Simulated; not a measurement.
# CHGeO (doublet): correlated methods under varied settings at a displaced geometry (v1)

What do other methods and options give for CHGeO (doublet) at this geometry, and how long do they take?

Computed with an electronic-structure code, Gaussian basis. Level: the settings change from run to run.

22 further runs of the same task are left out: 8 that didn't finish, 14 set aside as unsound or not needed. Runs told in other sessions of the task aren't counted.

### 1 What is computed

The geometry is a PBE0/def2-TZVP stationary point (not a proven minimum) with its atoms shifted at random (size 0.040 Å). No spin-orbit coupling is included. The filled d shell of Ge may be among the frozen orbitals whatever the setting's name suggests.

4 atoms, charge 0, spin multiplicity 2.

Atoms are counted from 1 here; the program's logs count them from 0.

Bond lengths: C1–O2 1.137 Å, Ge3–H4 1.546 Å.

Geometry (Å):

```
C    -0.0330   -0.0405    2.9537
O    -0.0338   -0.0095    1.8175
Ge    0.0141   -0.0121   -0.8803
H    -0.0886    1.5066   -0.6074
```

### 2 CISD/cc-pVDZ

File in.yaml:

```yaml
crystal:
  periodic: [false, false, false]
  atoms:
    - {symbol: C, position_ang: [-0.032995, -0.040464, 2.953700]}
    - {symbol: O, position_ang: [-0.033828, -0.009548, 1.817544]}
    - {symbol: Ge, position_ang: [0.014136, -0.012112, -0.880279]}
    - {symbol: H, position_ang: [-0.088641, 1.506572, -0.607353]}
basis:
  gaussian: {orbitals: cc-pVDZ}
magnetization: {spin_polarized: false, initial_magnetization: 1}
correlation: {active_space: {ras: {orbitals: [7, 1, 36], electrons: 15, max_holes: 2, max_particles: 2}, fixed_orbitals: true}}
scf: {lower_state_search: off}
```

Run with:

```sh
$ dft run in.yaml --threads 1 --pin off --events-out ev --progress --plain --max-ram 2393MiB
```

The program printed:

```text
Functional definition: HF
  name "HF"
  cite "Fock, Z. Phys. 61, 126 (1930) doi:10.1007/BF01340294"
  parent pbe
  exchange = exact_x
  correlation = 0
these checks for a lower state are left out or cut short: stability, starts, cluster_reference, orbital_swaps, neighbouring_geometries, increment
635 factors; integrals over basis functions are off by at most 1.2e-3 eV
mean field evaluation 1: about -59553.7696 eV, gradient 2.2e1 eV
mean field evaluation 2: about -59553.8355 eV, gradient 2.2e1 eV
mean field evaluation 4: about -59555.0587 eV, gradient 2.5e0 eV
mean field evaluation 8: about -59555.0821 eV, gradient 6.0e-2 eV
mean field -59555.08212509 eV, -2188.6089002124 hartree, gradient 7.0e-6 eV, S^2 0.750000; 0 other end points of the search recorded, 0 dependent functions left out
reference -59555.08212509 eV, -2188.6089002124 hartree; 24, 23 occupied and 36, 37 virtual orbitals, 635 factors
state -59564.37239265 eV, -2188.9503112480 hartree
Total energy: -59564.37239265 eV, -2188.9503112480 hartree
Checks for a lower state left out: stability, starts, cluster_reference, orbital_swaps, neighbouring_geometries, increment
```

Run time: 13 s. Hardware: 1 thread of Arm Neoverse N1, shared host.

From the report: 164,852 determinants.

### 3 MP2 on UHF/cc-pVDZ

File in.yaml:

```yaml
crystal:
  periodic: [false, false, false]
  atoms:
    - {symbol: C, position_ang: [-0.032995, -0.040464, 2.953700]}
    - {symbol: O, position_ang: [-0.033828, -0.009548, 1.817544]}
    - {symbol: Ge, position_ang: [0.014136, -0.012112, -0.880279]}
    - {symbol: H, position_ang: [-0.088641, 1.506572, -0.607353]}
basis:
  gaussian: {orbitals: cc-pVDZ}
magnetization: {spin_polarized: true, initial_magnetization: 1}
correlation: {method: mp2, electrons: valence}
accuracy: high
```

Launched as before.

The program printed:

```text
Functional definition: HF
  name "HF"
  cite "Fock, Z. Phys. 61, 126 (1930) doi:10.1007/BF01340294"
  parent pbe
  exchange = exact_x
  correlation = 0
1190 factors; integrals over basis functions are off by at most 4.6e-9 eV
mean field evaluation 1: about -59553.8282 eV, gradient 1.6e1 eV
mean field evaluation 2: about -59553.8360 eV, gradient 1.6e1 eV
mean field evaluation 4: about -59555.1403 eV, gradient 2.0e0 eV
mean field evaluation 8: about -59555.1794 eV, gradient 6.7e-3 eV
mean field evaluation 16: about -59555.1728 eV, gradient 5.5e-1 eV
mean field -59555.17938598 eV, -2188.6124744843 hartree, gradient 4.8e-8 eV, S^2 0.763936; 4 other end points of the search recorded, 0 dependent functions left out
11 core orbitals not correlated: weight in the atoms' cores, before any rotation towards them, 1.000 or more for the frozen orbitals, at most 0.000 for the correlated occupied ones
reference -59555.17938598 eV, -2188.6124744843 hartree; 13, 12 occupied and 36, 37 virtual orbitals, 1190 factors
second order -9.99810932 eV of doubles, -0.00000000 eV of singles
Total energy: -59565.17749530 eV, -2188.9798982248 hartree
```

It took 5 s on 1 thread of Arm Neoverse N1, shared host.

From the report: ⟨S²⟩ of the determinant 0.764 (pure doublet: 0.75).

### 4 CASCI(1,2)/STO-3G

Edit in.yaml of step 3 so:

```diff
@@ -8,5 +8,5 @@
 basis:
-  gaussian: {orbitals: cc-pVDZ}
-magnetization: {spin_polarized: true, initial_magnetization: 1}
-correlation: {method: mp2, electrons: valence}
+  gaussian: {orbitals: STO-3G}
+magnetization: {spin_polarized: false, initial_magnetization: 1}
+correlation: {active_space: {window: {electrons: 1, orbitals: 2}, fixed_orbitals: true}}
 accuracy: high
```

The command is unchanged.

The program printed:

```text
Functional definition: HF
  name "HF"
  cite "Fock, Z. Phys. 61, 126 (1930) doi:10.1007/BF01340294"
  parent pbe
  exchange = exact_x
  correlation = 0
405 factors; integrals over basis functions are off by at most 3.6e-9 eV
mean field evaluation 1: about -58869.8057 eV, gradient 1.5e1 eV
mean field evaluation 2: about -58869.8463 eV, gradient 1.5e1 eV
mean field evaluation 4: about -58870.5777 eV, gradient 1.0e0 eV
mean field evaluation 8: about -58870.5843 eV, gradient 4.9e-5 eV
mean field evaluation 16: about -58870.5842 eV, gradient 1.7e-1 eV
mean field -58870.58431857 eV, -2163.4540697922 hartree, gradient 2.3e-8 eV, S^2 0.750000; 4 other end points of the search recorded, 0 dependent functions left out
reference -58870.58431857 eV, -2163.4540697922 hartree; 24, 23 occupied and 5, 6 virtual orbitals, 405 factors
state -58870.58431857 eV, -2163.4540697922 hartree
Total energy: -58870.58431857 eV, -2163.4540697922 hartree
```

Run time: 0.6 s. Hardware: 1 thread of Arm Neoverse N1, shared host.

From the report: 2 determinants; active occupations 1.00, 0.00. With so small a space the active step adds no correlation: the energy is the mean field's.

### 5 BCCD(T) on ROHF/cc-pVDZ

Edit in.yaml of step 4 so:

```diff
@@ -8,5 +8,7 @@
 basis:
-  gaussian: {orbitals: STO-3G}
+  gaussian: {orbitals: cc-pVDZ}
 magnetization: {spin_polarized: false, initial_magnetization: 1}
-correlation: {active_space: {window: {electrons: 1, orbitals: 2}, fixed_orbitals: true}}
+hamiltonian: {pseudopotentials: {relativity: none}}
+correlation: {method: bccd_t, electrons: outside_noble_gas, diis_vectors: 2}
 accuracy: high
+scf: {lower_state_search: off}
```

Same command.

The program printed, cut to the lines that bear on the results:

```text
Functional definition: HF
  name "HF"
  cite "Fock, Z. Phys. 61, 126 (1930) doi:10.1007/BF01340294"
  parent pbe
[...]
1190 factors; integrals over basis functions are off by at most 4.6e-9 eV
[...]
mean field -59555.08229611 eV, -2188.6089064973 hartree, gradient 2.6e-8 eV, S^2 0.750000; 0 other end points of the search recorded, 0 dependent functions left out
16 core orbitals not correlated: weight in the atoms' cores, before any rotation towards them, 1.000 or more for the frozen orbitals, at most 0.000 for the correlated occupied ones
reference -59555.08229611 eV, -2188.6089064973 hartree; 8, 7 occupied and 36, 37 virtual orbitals, 1190 factors
second order -9.58859804 eV of doubles, -0.05530646 eV of singles
cycle   1  -9.82890759 eV  change   -1.8e-1 eV  update   1.1e-1
[...]
cycle  54  -10.36521207 eV  change  -3.2e-10 eV  update   1.8e-9
perturbative correction -0.38600497 eV, -0.0141854211 hartree
Total energy: -59565.83351315 eV, -2189.0040064362 hartree
Checks for a lower state left out: stability, starts, cluster_reference, orbital_swaps, neighbouring_geometries, increment
```

It took 23 s on 1 thread of Arm Neoverse N1, shared host; peak memory 0.3 GiB.

From the report: correlation -10.7512 eV; largest double amplitude 0.07.

### 6 CCSDT/STO-3G

File in.yaml:

```yaml
crystal:
  periodic: [false, false, false]
  atoms:
    - {symbol: C, position_ang: [-0.032995, -0.040464, 2.953700]}
    - {symbol: O, position_ang: [-0.033828, -0.009548, 1.817544]}
    - {symbol: Ge, position_ang: [0.014136, -0.012112, -0.880279]}
    - {symbol: H, position_ang: [-0.088641, 1.506572, -0.607353]}
basis:
  gaussian: {orbitals: STO-3G, point_charges: [{charge: 0.50, position_ang: [4.728, 0.770, 0.096]}]}
magnetization: {spin_polarized: false, initial_magnetization: 1}
hamiltonian: {xc: {name: PBE0}}
correlation: {method: ccsdt, electrons: all}
accuracy: high
```

The command is unchanged.

The program printed, cut to the lines that bear on the results:

```text
Functional definition: PBE0
  name "PBE0"
  cite "Adamo & Barone, J. Chem. Phys. 110, 6158 (1999) doi:10.1063/1.478522"
  cite "Perdew, Burke & Ernzerhof, Phys. Rev. Lett. 77, 3865 (1996) doi:10.1103/PhysRevLett.77.3865"
  parent pbe
[...]
405 factors; integrals over basis functions are off by at most 3.6e-9 eV
[...]
mean field -58911.25048864 eV, -2164.9485239777 hartree, gradient 7.6e-8 eV, S^2 0.750000; 6 other end points of the search recorded, 0 dependent functions left out
[...]
reference -58870.02671445 eV, -2163.4335782186 hartree; 24, 23 occupied and 5, 6 virtual orbitals, 405 factors
second order -4.39265029 eV of doubles, -0.44519775 eV of singles
cycle   1  -4.51490306 eV  change    2.9e-1 eV  update   1.4e-1
[...]
cycle  71  -5.27094055 eV  change   4.9e-11 eV  update   4.4e-9
Total energy: -58875.29765500 eV, -2163.6272817110 hartree
```

It took 1.7 min on 1 thread of Arm Neoverse N1, shared host; peak memory 0.29 GiB.

From the report: correlation -5.2709 eV; T1 0.017; largest double amplitude 0.10. The orbitals are Kohn-Sham ones, so correlation energy and T1 don't compare with those on Hartree-Fock orbitals.

### 7 All runs side by side


```
                                                 level         correlated  functions  energy (eV)  from UCCSDT(Q) (meV)     time
                                          CISD/cc-pVDZ  outside noble gas         60  -59564.3724                1516.0     13 s
                                    MP2 on UHF/cc-pVDZ            valence         60  -59565.1775                            5 s
                                     CASCI(1,2)/STO-3G                            29  -58870.5843                          0.6 s
                               BCCD(T) on ROHF/cc-pVDZ  outside noble gas         60  -59565.8335                           23 s
CCSDT/STO-3G (beside a point charge, on PBE0 orbitals)                all         29  -58875.2977                        1.7 min
```

### 8 Outcome

| quantity | value |
| --- | --- |
| runs | 5 |
| quickest | CASCI(1,2)/STO-3G, 0.6 s |
| slowest | CCSDT/STO-3G (beside a point charge, on PBE0 orbitals), 1.7 min |

In words: Total energies in different bases, with other cores or another treatment of relativity can't be set against each other. «valence» and «outside noble gas» are the program's key words; the logs give how many orbitals each freezes, and for Ga to Kr the 3d shell needn't follow the word's plain sense. CCSDT/STO-3G (beside a point charge, on PBE0 orbitals) took 170 times as long as CASCI(1,2)/STO-3G; the jobs differ in more than the method.
